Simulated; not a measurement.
**CH4BF3Si: a spread of methods and bases**

Aim: run CH4BF3Si under a spread of inputs, and see what each costs and gives.

Program: an electronic-structure code, Gaussian basis. Level of theory: the settings change from run to run. These are calculated values, not measurements.

3 further runs of the same task are left out: 2 for a known fault of the program, 1 that didn't finish.

## 1. The geometry

The structure was relaxed beforehand with PBE0-D4 in a triple-zeta def2 set.

SMILES `CB[Si](F)(F)F`, 10 atoms, charge 0, spin multiplicity 1.

Atoms are counted from 1 here; the program's logs count them from 0.

Bond lengths: C1–B2 1.543 Å, C1–H7 1.091 Å, C1–H8 1.091 Å, C1–H9 1.108 Å, B2–Si3 2.009 Å, B2–H10 1.198 Å, Si3–F4 1.586 Å, Si3–F5 1.585 Å, Si3–F6 1.585 Å. Angles: B2–C1–H7 116.3°, B2–C1–H8 115.0°, B2–C1–H9 102.0°, H7–C1–H8 110.9°, H7–C1–H9 105.6°, H8–C1–H9 105.4°, C1–B2–Si3 122.8°, C1–B2–H10 120.1°, Si3–B2–H10 117.0°, B2–Si3–F4 113.5°, B2–Si3–F5 111.4°, B2–Si3–F6 111.9°, F4–Si3–F5 106.3°, F4–Si3–F6 106.2°, F5–Si3–F6 107.1°.

## 2. revPBE0/cc-pVTZ

This run has coordinates scaled by 0.92.

The input, in.yaml:

```yaml
crystal:
  periodic: [false, false, false]
  atoms:
    - {symbol: C, position_ang: [0.254057, -1.318475, 0.566369]}
    - {symbol: B, position_ang: [0.673036, -0.038587, 0.117457]}
    - {symbol: Si, position_ang: [-0.487204, 1.186523, -0.637981]}
    - {symbol: F, position_ang: [-1.851348, 0.688619, -0.775634]}
    - {symbol: F, position_ang: [-0.055783, 1.572366, -1.976237]}
    - {symbol: F, position_ang: [-0.578040, 2.407869, 0.153184]}
    - {symbol: H, position_ang: [-0.576866, -1.688536, 0.142566]}
    - {symbol: H, position_ang: [0.977477, -2.013679, 0.603316]}
    - {symbol: H, position_ang: [0.007256, -1.131662, 1.537240]}
    - {symbol: H, position_ang: [1.713776, 0.288551, 0.272479]}
basis:
  gaussian: {orbitals: cc-pVTZ}
hamiltonian: {xc: {name: revPBE0}}
output: {forces: true}
```

The run is started by

```sh
$ dft run in.yaml --threads 2 --pin off --events-out ev --progress --plain --max-ram 32768MiB --backend cpu
```

The log of the run:

```text
Functional definition: revPBE0
  name "revPBE0"
  cite "Zhang & Yang, Phys. Rev. Lett. 80, 890 (1998) doi:10.1103/PhysRevLett.80.890"
  cite "Adamo & Barone, J. Chem. Phys. 110, 6158 (1999) doi:10.1063/1.478522"
  cite "Perdew, Burke & Ernzerhof, Phys. Rev. Lett. 77, 3865 (1996) doi:10.1103/PhysRevLett.77.3865"
  parameter a = 0.25
  parameter kappa = 1.245
  parameter beta = 0.06672455060314922
  exchange = (1 - a)*pbe_x(kappa = kappa, mu = beta*pi^2/3) + a*exact_x
  correlation = pbe_c(beta = beta)
1347 factors; their error is unknown
mean field evaluation 1: about -17798.3642 eV, gradient 7.1e1 eV
mean field evaluation 2: about -17796.9617 eV, gradient 7.7e1 eV
mean field evaluation 4: about -17806.8412 eV, gradient 2.5e0 eV
mean field evaluation 8: about -17806.8714 eV, gradient 3.6e-2 eV
mean field -17806.87138780 eV, -654.3904535707 hartree, gradient 3.9e-5 eV, S^2 0.000000; 0 other end points of the search recorded, 0 dependent functions left out
the calculation of the forces begins
reference -17806.87142385 eV, -654.3904548956 hartree; 28, 28 occupied and 212, 212 virtual orbitals, 1347 factors
Total energy: -17806.87142385 eV, -654.3904548956 hartree
Atom 0 at     0.254057    -1.318475     0.566369 Å, force     0.113621    -1.062898    -0.562116 eV/Å
Atom 1 at     0.673036    -0.038587     0.117457 Å, force     0.585215     1.339365    -0.539247 eV/Å
Atom 2 at    -0.487204     1.186523    -0.637981 Å, force     3.093750    -3.248051     2.042695 eV/Å
Atom 3 at    -1.851348     0.688619    -0.775634 Å, force    -7.292866    -2.789408    -0.686857 eV/Å
Atom 4 at    -0.055783     1.572366    -1.976237 Å, force     2.426216     1.985450    -7.187897 eV/Å
Atom 5 at    -0.578040     2.407869     0.153184 Å, force    -0.405815     6.521716     4.348356 eV/Å
Atom 6 at    -0.576866    -1.688536     0.142566 Å, force    -3.177608    -1.474082    -1.519610 eV/Å
Atom 7 at     0.977477    -2.013679     0.603316 Å, force     2.682315    -2.733820     0.245025 eV/Å
Atom 8 at     0.007256    -1.131662     1.537240 Å, force    -0.855353     0.654886     3.403514 eV/Å
Atom 9 at     1.713776     0.288551     0.272479 Å, force     2.830525     0.806841     0.456136 eV/Å
Dipole moment:     0.139953    -0.363134     0.218964 e Å
```

It took 9.6 s on 2 threads, shared host; peak memory 0.69 GiB.

Largest force 7.849 eV/Å, dipole 2.14 D.

## 3. PBE-QIDH/def2-mTZVP

The input, in.yaml:

```yaml
crystal:
  periodic: [false, false, false]
  atoms:
    - {symbol: C, position_ang: [0.276149, -1.433125, 0.615618]}
    - {symbol: B, position_ang: [0.731561, -0.041942, 0.127670]}
    - {symbol: Si, position_ang: [-0.529570, 1.289699, -0.693458]}
    - {symbol: F, position_ang: [-2.012335, 0.748499, -0.843081]}
    - {symbol: F, position_ang: [-0.060634, 1.709093, -2.148083]}
    - {symbol: F, position_ang: [-0.628305, 2.617249, 0.166504]}
    - {symbol: H, position_ang: [-0.627028, -1.835366, 0.154963]}
    - {symbol: H, position_ang: [1.062475, -2.188782, 0.655779]}
    - {symbol: H, position_ang: [0.007887, -1.230068, 1.670913]}
    - {symbol: H, position_ang: [1.862800, 0.313642, 0.296172]}
basis:
  gaussian: {orbitals: def2-mTZVP}
hamiltonian: {xc: {name: PBE-QIDH}}
```

Launched as before.

The log of the run:

```text
Functional definition: PBE-QIDH
  name "PBE-QIDH"
  cite "Brémond, Sancho-García, Pérez-Jiménez & Adamo, J. Chem. Phys. 141, 031101 (2014) doi:10.1063/1.4890314"
  cite "Perdew, Burke & Ernzerhof, Phys. Rev. Lett. 77, 3865 (1996) doi:10.1103/PhysRevLett.77.3865"
  parameter a = 3^(-1/3)
  parameter c = 1/3
  exchange = (1 - a)*pbe_x + a*exact_x
  correlation = (1 - c)*pbe_c + c*(mp2_os + mp2_ss)
1117 factors; integrals over basis functions are off by at most 1.1e-3 eV
mean field evaluation 1: about -17782.7759 eV, gradient 5.3e1 eV
mean field evaluation 2: about -17782.8442 eV, gradient 5.3e1 eV
mean field evaluation 4: about -17787.4861 eV, gradient 3.3e0 eV
mean field evaluation 8: about -17787.5118 eV, gradient 3.7e-2 eV
mean field evaluation 16: about -17787.5118 eV, gradient 1.5e-5 eV
mean field -17787.51182384 eV, -653.6790027177 hartree, gradient 3.6e-6 eV, S^2 0.000000; 0 other end points of the search recorded, 0 dependent functions left out
10 core orbitals not correlated: weight in the atoms' cores, before any rotation towards them, 1.000 or more for the frozen orbitals, at most 0.000 for the correlated occupied ones
reference -17787.51183588 eV, -653.6790031601 hartree; 18, 18 occupied and 101, 101 virtual orbitals, 1117 factors
second order -26.76385807 eV of doubles, -0.00000000 eV of singles
Total energy: -17796.43312190 eV, -654.0068543744 hartree
```

Wall time 5.5 s (2 threads, shared host).

## 4. r2SCAN/6-31++G**

Options: multiplicity 3, atoms shaken by 0.15 Å, a grid of angular degree 47, rVV10 dispersion, the search for lower states set to off.

The input, in.yaml:

```yaml
crystal:
  periodic: [false, false, false]
  atoms:
    - {symbol: C, position_ang: [0.252437, -1.539735, 0.579905]}
    - {symbol: B, position_ang: [0.449695, 0.201330, -0.079662]}
    - {symbol: Si, position_ang: [-0.438411, 1.533390, -0.584931]}
    - {symbol: F, position_ang: [-1.983995, 0.832739, -0.689815]}
    - {symbol: F, position_ang: [-0.084109, 1.707909, -1.955103]}
    - {symbol: F, position_ang: [-0.441848, 2.622359, 0.191306]}
    - {symbol: H, position_ang: [-0.824233, -1.831860, 0.058923]}
    - {symbol: H, position_ang: [1.053232, -1.926992, 0.544591]}
    - {symbol: H, position_ang: [-0.101737, -1.386062, 1.666790]}
    - {symbol: H, position_ang: [1.817838, 0.392209, 0.182668]}
basis:
  gaussian: {orbitals: "6-31++G**", final_grid: {core_spheres: 20, valence_spheres: 16, degree: 47}}
magnetization: {spin_polarized: true, initial_magnetization: 2}
hamiltonian: {xc: {name: r2SCAN}, dispersion: rvv10}
scf: {lower_state_search: off}
output: {forces: true}
```

Same command.

The log of the run:

```text
Functional definition: r2SCAN+rVV10
  name "r2SCAN+rVV10"
  cite "Furness, Kaplan, Ning, Perdew & Sun, J. Phys. Chem. Lett. 11, 8208 (2020) doi:10.1021/acs.jpclett.0c02405"
  cite "Furness, Kaplan, Ning, Perdew & Sun, J. Phys. Chem. Lett. 11, 9248 (2020) doi:10.1021/acs.jpclett.0c03077"
  cite "Vydrov & Van Voorhis, J. Chem. Phys. 133, 244103 (2010) doi:10.1063/1.3521275"
  cite "Sabatini, Gorni & de Gironcoli, Phys. Rev. B 87, 041108(R) (2013) doi:10.1103/PhysRevB.87.041108"
  cite "Ning et al., Phys. Rev. B 106, 075422 (2022) doi:10.1103/PhysRevB.106.075422"
  parent "r2scan"
  parameter k0 = 0.174
  parameter k1 = 0.065
  parameter a1 = 4.9479
  exchange = r2scan_x(k0 = k0, k1 = k1, a1 = a1)
  correlation = r2scan_c + rvv10(11.95, 0.0093)
these checks for a lower state are left out or cut short: stability, starts, cluster_reference, orbital_swaps, neighbouring_geometries, increment
1306 factors; their error is unknown
mean field evaluation 1: about -17782.5767 eV, gradient 5.2e1 eV
mean field evaluation 2: about -17769.5143 eV, gradient 6.9e1 eV
mean field evaluation 4: about -17793.2337 eV, gradient 1.1e1 eV
mean field evaluation 8: about -17794.0451 eV, gradient 2.8e-1 eV
mean field evaluation 16: about -17793.9866 eV, gradient 2.6e-3 eV
mean field -17793.98661970 eV, -653.9169470766 hartree, gradient 8.9e-6 eV, S^2 2.010637; 0 other end points of the search recorded, 0 dependent functions left out
the calculation of the forces begins
reference -17793.98666320 eV, -653.9169486754 hartree; 29, 27 occupied and 113, 115 virtual orbitals, 1306 factors
Total energy: -17793.98666320 eV, -653.9169486754 hartree
Atom 0 at     0.252437    -1.539735     0.579905 Å, force   -14.028839     8.186192     1.494282 eV/Å
Atom 1 at     0.449695     0.201330    -0.079662 Å, force     4.979367    -8.393181     3.878601 eV/Å
Atom 2 at    -0.438411     1.533390    -0.584931 Å, force    -6.954252   -14.182489    -4.214827 eV/Å
Atom 3 at    -1.983995     0.832739    -0.689815 Å, force     1.004248     0.912278     0.322998 eV/Å
Atom 4 at    -0.084109     1.707909    -1.955103 Å, force     2.259469     2.884394   -10.652892 eV/Å
Atom 5 at    -0.441848     2.622359     0.191306 Å, force    -0.530798    17.415082    11.299331 eV/Å
Atom 6 at    -0.824233    -1.831860     0.058923 Å, force     3.258522     0.435121     0.462270 eV/Å
Atom 7 at     1.053232    -1.926992     0.544591 Å, force    10.840125    -6.509991    -1.143800 eV/Å
Atom 8 at    -0.101737    -1.386062     1.666790 Å, force     0.910261    -0.131733    -1.355237 eV/Å
Atom 9 at     1.817838     0.392209     0.182668 Å, force    -1.738103    -0.615673    -0.090725 eV/Å
Dipole moment:     0.372597    -0.148997     0.309387 e Å
Checks for a lower state left out: stability, starts, cluster_reference, orbital_swaps, neighbouring_geometries, increment
```

Wall time 11 s (2 threads, shared host).

Largest force 20.766 eV/Å, dipole 2.43 D, ⟨S²⟩ 2.011.

## 5. B3LYP/def2-mTZVPP

The input, in.yaml:

```yaml
crystal:
  periodic: [false, false, false]
  atoms:
    - {symbol: C, position_ang: [0.276149, -1.433125, 0.615618]}
    - {symbol: B, position_ang: [0.731561, -0.041942, 0.127670]}
    - {symbol: Si, position_ang: [-0.529570, 1.289699, -0.693458]}
    - {symbol: F, position_ang: [-2.012335, 0.748499, -0.843081]}
    - {symbol: F, position_ang: [-0.060634, 1.709093, -2.148083]}
    - {symbol: F, position_ang: [-0.628305, 2.617249, 0.166504]}
    - {symbol: H, position_ang: [-0.627028, -1.835366, 0.154963]}
    - {symbol: H, position_ang: [1.062475, -2.188782, 0.655779]}
    - {symbol: H, position_ang: [0.007887, -1.230068, 1.670913]}
    - {symbol: H, position_ang: [1.862800, 0.313642, 0.296172]}
basis:
  gaussian: {orbitals: def2-mTZVPP}
hamiltonian: {xc: {name: B3LYP}}
```

The command is unchanged.

The log of the run:

```text
Functional definition: B3LYP
  name "B3LYP"
  cite "Stephens, Devlin, Chabalowski & Frisch, J. Phys. Chem. 98, 11623 (1994) doi:10.1021/j100096a001"
  cite "Becke, Phys. Rev. A 38, 3098 (1988) doi:10.1103/PhysRevA.38.3098"
  cite "Lee, Yang & Parr, Phys. Rev. B 37, 785 (1988) doi:10.1103/PhysRevB.37.785"
  cite "Vosko, Wilk & Nusair, Can. J. Phys. 58, 1200 (1980) doi:10.1139/p80-159"
  parameter a0 = 0.2
  parameter ax = 0.72
  parameter ac = 0.81
  exchange = (1 - a0 - ax)*slater_x + ax*b88_x + a0*exact_x
  correlation = (1 - ac)*vwn_rpa_c + ac*lyp_c
1295 factors; their error is unknown
mean field evaluation 1: about -17807.9913 eV, gradient 7.2e1 eV
mean field evaluation 2: about -17800.3923 eV, gradient 1.0e2 eV
mean field evaluation 4: about -17816.7482 eV, gradient 3.2e0 eV
mean field evaluation 8: about -17816.7719 eV, gradient 3.0e-2 eV
mean field evaluation 16: about -17816.8314 eV, gradient 1.0e-4 eV
mean field -17816.83143841 eV, -654.7564786794 hartree, gradient 1.4e-5 eV, S^2 0.000000; 0 other end points of the search recorded, 0 dependent functions left out
reference -17816.83169706 eV, -654.7564881848 hartree; 28, 28 occupied and 129, 129 virtual orbitals, 1295 factors
Total energy: -17816.83169706 eV, -654.7564881848 hartree
```

Wall time 4 s (2 threads, shared host).

## 6. wB97X/6-31G

Set apart from the defaults: atoms shaken by 0.03 Å, a grid of angular degree 23, relativity set to scalar.

The input, in.yaml:

```yaml
crystal:
  periodic: [false, false, false]
  atoms:
    - {symbol: C, position_ang: [0.257142, -1.431056, 0.640287]}
    - {symbol: B, position_ang: [0.766346, -0.048364, 0.088311]}
    - {symbol: Si, position_ang: [-0.531265, 1.310490, -0.690207]}
    - {symbol: F, position_ang: [-2.034298, 0.728447, -0.842974]}
    - {symbol: F, position_ang: [-0.042285, 1.740745, -2.129425]}
    - {symbol: F, position_ang: [-0.641358, 2.604822, 0.168020]}
    - {symbol: H, position_ang: [-0.669859, -1.875100, 0.171786]}
    - {symbol: H, position_ang: [1.066372, -2.152700, 0.646240]}
    - {symbol: H, position_ang: [0.042885, -1.200016, 1.657901]}
    - {symbol: H, position_ang: [1.858481, 0.335179, 0.285963]}
basis:
  gaussian: {orbitals: 6-31G, final_grid: {core_spheres: 8, valence_spheres: 7, degree: 23}}
hamiltonian: {xc: {name: wB97X}, pseudopotentials: {relativity: scalar}}
```

The command is unchanged.

The log of the run:

```text
Functional definition: wB97X
  name "wB97X"
  cite "Chai & Head-Gordon, J. Chem. Phys. 128, 084106 (2008) doi:10.1063/1.2834918"
  cite "Becke, J. Chem. Phys. 107, 8554 (1997) doi:10.1063/1.475007"
  parameter omega = 0.3/bohr
  parameter cx = 0.157706
  parameter cx1 = 0.726479
  parameter cx2 = 1.04760
  parameter cx3 = -5.70635
  parameter cx4 = 13.2794
  parameter css1 = -4.33879
  parameter css2 = 18.2308
  parameter css3 = -31.7430
  parameter css4 = 17.2901
  parameter cos1 = 2.37031
  parameter cos2 = -11.3995
  parameter cos3 = 6.58405
  parameter cos4 = -3.78132
  # The coefficients of nought are those of the uniform gas.
  exchange = spin_sum(e_x_unif_sr(omega)*poly(b97_u_x, 1 - cx, cx1, cx2, cx3, cx4)) + cx*exact_x_sr(omega)
      + exact_x_lr(omega)
  correlation = spin_sum(e_c_pw_same_spin*poly(b97_u_same, 1, css1, css2, css3, css4))
      + integral(e_c_pw_opposite_spin*poly(b97_u_opposite, 1, cos1, cos2, cos3, cos4))
749 factors; integrals over basis functions are off by at most 2.2e-4 eV
302 factors; integrals over basis functions are off by at most 4.1e-6 eV
mean field evaluation 1: about -17820.9953 eV, gradient 5.2e1 eV
mean field evaluation 2: about -17821.9825 eV, gradient 5.3e1 eV
mean field evaluation 4: about -17825.9788 eV, gradient 1.5e0 eV
mean field evaluation 8: about -17826.0792 eV, gradient 5.6e-2 eV
mean field evaluation 16: about -17826.0792 eV, gradient 3.2e-5 eV
mean field -17826.07918534 eV, -655.0963271109 hartree, gradient 3.2e-5 eV, S^2 0.000000; 0 other end points of the search recorded, 0 dependent functions left out
reference -17826.07915809 eV, -655.0963261093 hartree; 28, 28 occupied and 38, 38 virtual orbitals, 749 factors
Total energy: -17826.07915809 eV, -655.0963261093 hartree
Relativity: scalar
```

It took 1.9 s on 2 threads, shared host.

## 7. PBE0-DH/def2-TZVPD

This run has density fitting with cc-pVTZ-jkfit.

The input, in.yaml:

```yaml
crystal:
  periodic: [false, false, false]
  atoms:
    - {symbol: C, position_ang: [0.276149, -1.433125, 0.615618]}
    - {symbol: B, position_ang: [0.731561, -0.041942, 0.127670]}
    - {symbol: Si, position_ang: [-0.529570, 1.289699, -0.693458]}
    - {symbol: F, position_ang: [-2.012335, 0.748499, -0.843081]}
    - {symbol: F, position_ang: [-0.060634, 1.709093, -2.148083]}
    - {symbol: F, position_ang: [-0.628305, 2.617249, 0.166504]}
    - {symbol: H, position_ang: [-0.627028, -1.835366, 0.154963]}
    - {symbol: H, position_ang: [1.062475, -2.188782, 0.655779]}
    - {symbol: H, position_ang: [0.007887, -1.230068, 1.670913]}
    - {symbol: H, position_ang: [1.862800, 0.313642, 0.296172]}
basis:
  gaussian: {orbitals: def2-TZVPD, fitting: {mean_field: cc-pVTZ-jkfit}}
hamiltonian: {xc: {name: PBE0-DH}}
output: {forces: true}
```

Launched as before.

The log of the run:

```text
Functional definition: PBE0-DH
  name "PBE0-DH"
  cite "Brémond & Adamo, J. Chem. Phys. 135, 024106 (2011) doi:10.1063/1.3604569"
  cite "Perdew, Burke & Ernzerhof, Phys. Rev. Lett. 77, 3865 (1996) doi:10.1103/PhysRevLett.77.3865"
  parameter a = 1/2
  parameter c = 1/8
  exchange = (1 - a)*pbe_x + a*exact_x
  correlation = (1 - c)*pbe_c + c*(mp2_os + mp2_ss)
636 factors; integrals over basis functions are off by at most 8.4e-1 eV
mean field evaluation 1: about -17792.4674 eV, gradient 5.8e1 eV
mean field evaluation 2: about -17792.4672 eV, gradient 5.8e1 eV
mean field evaluation 4: about -17798.0222 eV, gradient 4.6e0 eV
mean field evaluation 8: about -17798.0606 eV, gradient 5.0e-2 eV
mean field evaluation 16: about -17798.0606 eV, gradient 6.8e-6 eV
mean field -17798.06058804 eV, -654.0666626519 hartree, gradient 6.8e-6 eV, S^2 0.000000; 0 other end points of the search recorded, 0 dependent functions left out
10 core orbitals not correlated: weight in the atoms' cores, before any rotation towards them, 1.000 or more for the frozen orbitals, at most 0.000 for the correlated occupied ones
reference -17798.06062069 eV, -654.0666638517 hartree; 18, 18 occupied and 245, 245 virtual orbitals, 636 factors
second order -36.78589717 eV of doubles, -0.00000000 eV of singles
the calculation of the forces begins
Total energy: -17802.65885784 eV, -654.2356459500 hartree
Atom 0 at     0.276149    -1.433125     0.615618 Å, force    -0.040799    -0.090532     0.082070 eV/Å
Atom 1 at     0.731561    -0.041942     0.127670 Å, force     0.054763     0.011631     0.003573 eV/Å
Atom 2 at    -0.529570     1.289699    -0.693458 Å, force    -0.156291     0.181236    -0.108640 eV/Å
Atom 3 at    -2.012335     0.748499    -0.843081 Å, force     0.260021     0.105583     0.021164 eV/Å
Atom 4 at    -0.060634     1.709093    -2.148083 Å, force    -0.095776    -0.065107     0.260126 eV/Å
Atom 5 at    -0.628305     2.617249     0.166504 Å, force     0.009224    -0.229886    -0.164365 eV/Å
Atom 6 at    -0.627028    -1.835366     0.154963 Å, force     0.103048     0.040634     0.040611 eV/Å
Atom 7 at     1.062475    -2.188782     0.655779 Å, force    -0.084606     0.085110    -0.016022 eV/Å
Atom 8 at     0.007887    -1.230068     1.670913 Å, force     0.028125    -0.016391    -0.106911 eV/Å
Atom 9 at     1.862800     0.313642     0.296172 Å, force    -0.077709    -0.022278    -0.011605 eV/Å
Dipole moment:     0.256586    -0.473987     0.282844 e Å
```

It took 28 s on 2 threads, shared host; peak memory 0.73 GiB.

Largest force 0.285 eV/Å, dipole 2.92 D.

## 8. BLYP/def2-TZVPP

Options: charge -1, multiplicity 2, high accuracy, the search for lower states set to off.

Changes to in.yaml since step 7:

```diff
@@ -14,4 +14,8 @@
 basis:
-  gaussian: {orbitals: def2-TZVPD, fitting: {mean_field: cc-pVTZ-jkfit}}
-hamiltonian: {xc: {name: PBE0-DH}}
+  gaussian: {orbitals: def2-TZVPP}
+total_charge: -1
+magnetization: {spin_polarized: true, initial_magnetization: 1}
+hamiltonian: {xc: {name: BLYP}}
+accuracy: high
+scf: {lower_state_search: off}
 output: {forces: true}
```

Same command.

The log of the run:

```text
Functional definition: BLYP
  name "BLYP"
  cite "Becke, Phys. Rev. A 38, 3098 (1988) doi:10.1103/PhysRevA.38.3098"
  cite "Lee, Yang & Parr, Phys. Rev. B 37, 785 (1988) doi:10.1103/PhysRevB.37.785"
  parameter beta = 0.0042
  parameter a = 0.04918
  parameter b = 0.132
  parameter c = 0.2533
  parameter d = 0.349
  exchange = b88_x(beta = beta)
  correlation = lyp_c(a = a, b = b, c = c, d = d)
these checks for a lower state are left out or cut short: stability, starts, cluster_reference, orbital_swaps, neighbouring_geometries, increment
4348 factors; integrals over basis functions are off by at most 3.4e-8 eV
mean field evaluation 1: about -17803.5997 eV, gradient 4.7e1 eV
mean field evaluation 2: about -17739.3318 eV, gradient 9.5e1 eV
mean field evaluation 4: about -17814.8490 eV, gradient 1.4e1 eV
mean field evaluation 8: about -17815.3417 eV, gradient 5.5e-1 eV
mean field evaluation 16: about -17815.3430 eV, gradient 2.7e-4 eV
mean field -17815.34304744 eV, -654.7017813203 hartree, gradient 8.4e-8 eV, S^2 0.752391; 0 other end points of the search recorded, 0 dependent functions left out
the calculation of the forces begins
reference -17815.34310992 eV, -654.7017836162 hartree; 29, 28 occupied and 224, 225 virtual orbitals, 4348 factors
Total energy: -17815.34310992 eV, -654.7017836162 hartree
Atom 0 at     0.276149    -1.433125     0.615618 Å, force    -0.407020    -0.423733     1.165813 eV/Å
Atom 1 at     0.731561    -0.041942     0.127670 Å, force    -0.315081     1.697719    -1.385421 eV/Å
Atom 2 at    -0.529570     1.289699    -0.693458 Å, force     3.052083    -3.364566     2.013997 eV/Å
Atom 3 at    -2.012335     0.748499    -0.843081 Å, force    -1.973429    -0.180013    -0.426181 eV/Å
Atom 4 at    -0.060634     1.709093    -2.148083 Å, force    -0.008178     1.221765    -1.833094 eV/Å
Atom 5 at    -0.628305     2.617249     0.166504 Å, force    -0.534398     2.102480     0.429225 eV/Å
Atom 6 at    -0.627028    -1.835366     0.154963 Å, force    -0.152874    -0.257448    -0.191227 eV/Å
Atom 7 at     1.062475    -2.188782     0.655779 Å, force     0.160572    -0.385957    -0.131549 eV/Å
Atom 8 at     0.007887    -1.230068     1.670913 Å, force    -0.166710    -0.552262     0.268734 eV/Å
Atom 9 at     1.862800     0.313642     0.296172 Å, force     0.345036     0.142016     0.089703 eV/Å
Dipole moment:    -0.596402     0.367331    -0.226449 e Å
Checks for a lower state left out: stability, starts, cluster_reference, orbital_swaps, neighbouring_geometries, increment
```

Wall time 35 s (2 threads, shared host); peak memory 1.3 GiB.

Largest force 4.969 eV/Å, ⟨S²⟩ 0.752.

(Part 1 of 2 ends here.)
